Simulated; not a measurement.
# O⁺ in [He] 2s2 2p3: an all-electron calculation

Aim: the levels, the sizes of the orbitals and the parts of the energy of the oxygen ion O+.

Program: a radial shooting solver on a logarithmic mesh, Libxc functionals. Level of theory: non-relativistic Kohn-Sham, exchange-only B88, spin-polarised, spherical densities, point nucleus; open shells are filled with parallel spins first. These are calculated values, not measurements, unless marked.

### 1 The system

```
element       : oxygen (Z = 8)
charge        : +1
electrons     : 7
configuration : [He] 2s2 2p3
```

Outer shells as boxes (Hund's rule):

O⁺
```
[He] core
2s [↑↓]
2p [↑ ][↑ ][↑ ]
```

### 2 The run

Settings of this run:

```text
Z 8
configuration [He] 2s2 2p3
relativity non-relativistic
functional b88,
spin polarised
nucleus point
```

Command:

```
$ python run_ks.py task.json out
```

This one command runs every case of the session in turn.

What does the calculation give?

The runs gave:

```
                        quantity                     value
                    total energy         -74.36343 hartree
exchange-correlation share of it                   10.59 %
                            −T/E                    1.0000
          highest occupied level         2p up, -25.716 eV
    most extended occupied level  2s down, <r> = 1.12 bohr
 radius at density 0.001 e/bohr³                 2.85 bohr
    maxima of the radial density                         2
         ionisation energy, NIST          35.121 (exp.) eV
```

**Reading.** 2 principal shells are occupied and 2 maxima appear in the radial density. −T/E = 1.0000, near the virial value of 1. The top level binds by 25.716 eV, 73 % of the NIST ionisation energy of 35.121 eV; the potential of a semilocal functional falls off too fast, so its top eigenvalue is too shallow. Open shells are spherical and high-spin; term and fine-structure splittings are not resolved.

**Sources of the measured values.**

NIST reports: ionisation energy of O⁺ 35.1211 eV.

The run behind this took 0.09 s of wall time on one thread (processor not recorded).
